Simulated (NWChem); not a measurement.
# BrF (bromine fluoride): wB97X/SBKJC-VDZ (core potential)

What is the electronic atomisation energy of BrF (bromine fluoride) at wB97X/SBKJC-VDZ (core potential)? 

The calculation is run with NWChem 7.3.0.

**The experiment to reproduce.**

NIST CCCBDB quotes, for the gas: dipole moment 1.42 D.

The runs below are set against these values where they give the same quantity.

**1. The molecule**

BrF: 2 atoms, total charge 0, spin state singlet. As SMILES, `FBr`. The shape is that of a PBE0-D4/def2-TZVP optimisation.

Bond lengths: F1–Br2 1.754 Å.

**2. The energy at wB97X/SBKJC-VDZ (core potential)**

brf.nw

```
start brf
title "BrF"
memory stack 880 mb heap 220 mb global 1100 mb

geometry noautosym nocenter noautoz
  F        0.000000       0.000000       0.023210
  Br       0.000000       0.000000       1.776730
end

basis "ao basis" spherical bse
  * library SBKJC-VDZ
end

ecp bse
  F library SBKJC-VDZ
  Br library SBKJC-VDZ
end

dft
  xc wb97x
  grid fine
  convergence energy 1e-08
  iterations 100
  mulliken
  noprint "final vectors analysis"
end

task dft
```

Run with:

```console
nwchem brf.nw > brf.out
```

What it wrote:

```text
[...]
          Wavefunction type:  closed shell.
          No. of atoms     :     2
          No. of electrons :    14
[...]
          Charge           :     0
          Spin multiplicity:     1
[...]
          AO basis - number of functions:    16
[...]
              XC Information
              --------------
                       wb97x  Method XC Functional
                     Hartree-Fock (Exact) Exchange  1.000
                         wb97x Exchange Functional  1.000
                      wb97x Correlation Functional  1.000
[...]
 d= 0,ls=0.0,diis     1    -37.4271012855 -5.22D+01  3.23D-02  1.16D-01     0.3
[...]
 d= 0,ls=0.0,diis     7    -37.4505917665 -8.77D-10  7.14D-07  7.17D-11     1.6
         Total DFT energy =      -37.450591766463
      One electron energy =      -92.098407894391
           Coulomb energy =       47.089910728487
    Exchange-Corr. energy =       -7.229314136683
 Nuclear repulsion energy =       14.787219536125
[...]
      Total Density - Mulliken Population Analysis
     ---------------------------------------------
    Atom       Charge   Shell Charges
 -----------   ------   -------------------------------------------------------
    1 F    7     7.36   1.50  4.10  0.50  1.27
    2 Br   7     6.64   1.77  3.92  0.21  0.73
[...]
```

It took 2.1 s on 1 thread of Intel Xeon 6975P-C (Granite Rapids), shared host; peak memory 0.11 GiB.

**3. The Br atom at the same level**

test.nw

```
echo
start test
title "bromine fluoride"
memory 2200 mb
charge 0

geometry units angstrom noautosym nocenter noautoz
 Br       0.000000       0.000000       0.000000
end

basis "ao basis" spherical bse
 * library SBKJC-VDZ
end

ecp bse
 Br library SBKJC-VDZ
end

dft
 xc wb97x
 mult 2
 grid fine
 convergence energy 1e-08
 iterations 100
 mulliken
 print low
end

task dft
```

Run the same way, it converges to -13.33357 Eh (log not shown).

**4. The F atom at the same level**

struct.nw

```
START struct
TITLE "bromine fluoride"
memory total 2200 mb
charge 0

GEOMETRY units angstrom noautosym nocenter noautoz
   F     0.000000    0.000000    0.000000
END

BASIS "ao basis" spherical bse
   * library SBKJC-VDZ
END

ECP bse
   F library SBKJC-VDZ
END

DFT
   xc wb97x
   mult 2
   grid fine
   convergence energy 1e-08
   iterations 100
   mulliken
   print low
END

TASK dft energy
```

Run the same way, it converges to -24.06126 Eh (log not shown).

**5. Outcome**

At wB97X/SBKJC-VDZ (core potential):

| quantity | value |
| --- | --- |
| molecule: total energy | -37.45059 Eh |
| molecule: dipole moment | 1.97 D |
| Br atom: total energy | -13.33357 Eh |
| Br atom: ⟨S²⟩ | 0.751 |
| F atom: total energy | -24.06126 Eh |
| F atom: ⟨S²⟩ | 0.751 |
| electronic atomisation energy | 1.517 eV |

**Reading.** Taking the molecule apart into free atoms costs 1.52 eV (146 kJ/mol), before zero-point energy and without spin-orbit coupling. The basis has no polarisation functions, which makes bonds too weak. At wB97X/SBKJC-VDZ: Experiment gives 1.42 D for the dipole moment (NIST CCCBDB), so the computed value is 0.55 D (38 %) too high.
